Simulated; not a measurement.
## MoPd: the effect of functional

MoPd:

```
CELL_PARAMETERS angstrom
1.40593 0.81171 4.70589
-1.40593 0.81171 4.70589
0.00000 -1.62343 4.70589
ATOMIC_POSITIONS crystal
Pd 0.50000 0.50000 0.50000
Mo 0.00000 0.00000 0.00000
```

The cell comes from a database or a generator and needn't be the stable form of this composition.

The cell isn't the ideal one: volume scaled by 1.04.

Alike in all runs:

| Property | Result |
| --- | --- |
| Program | unnamed code |
| Task | single point |
| Potentials or basis | all-electron LAPW, scalar-relativistic |
| Cutoff | 254 eV (chosen from the basis error) |
| Basis error allowed | 0.001 eV/atom |
| k mesh | 11 × 11 × 11 |
| Occupations | fermi-dirac, width 0.05 eV |
| Spin | no spin polarisation |

```tsv
functional	pressure (GPa)
LDA	?
PBEsol	-17.0
r2SCAN	-13.1
```

**Question.** What does the run with functional LDA give?

**Answer.** Pressure -21.7 GPa.

Wall time of the runs with 2 atoms in the input: PBEsol single point, 70 s; LDA single point, 72 s; r2SCAN single point, 79 s. They ran on one thread of Arm Neoverse V1. This isn't a like-for-like benchmark. The hosts were shared, so the times are rough. The program was a development build.
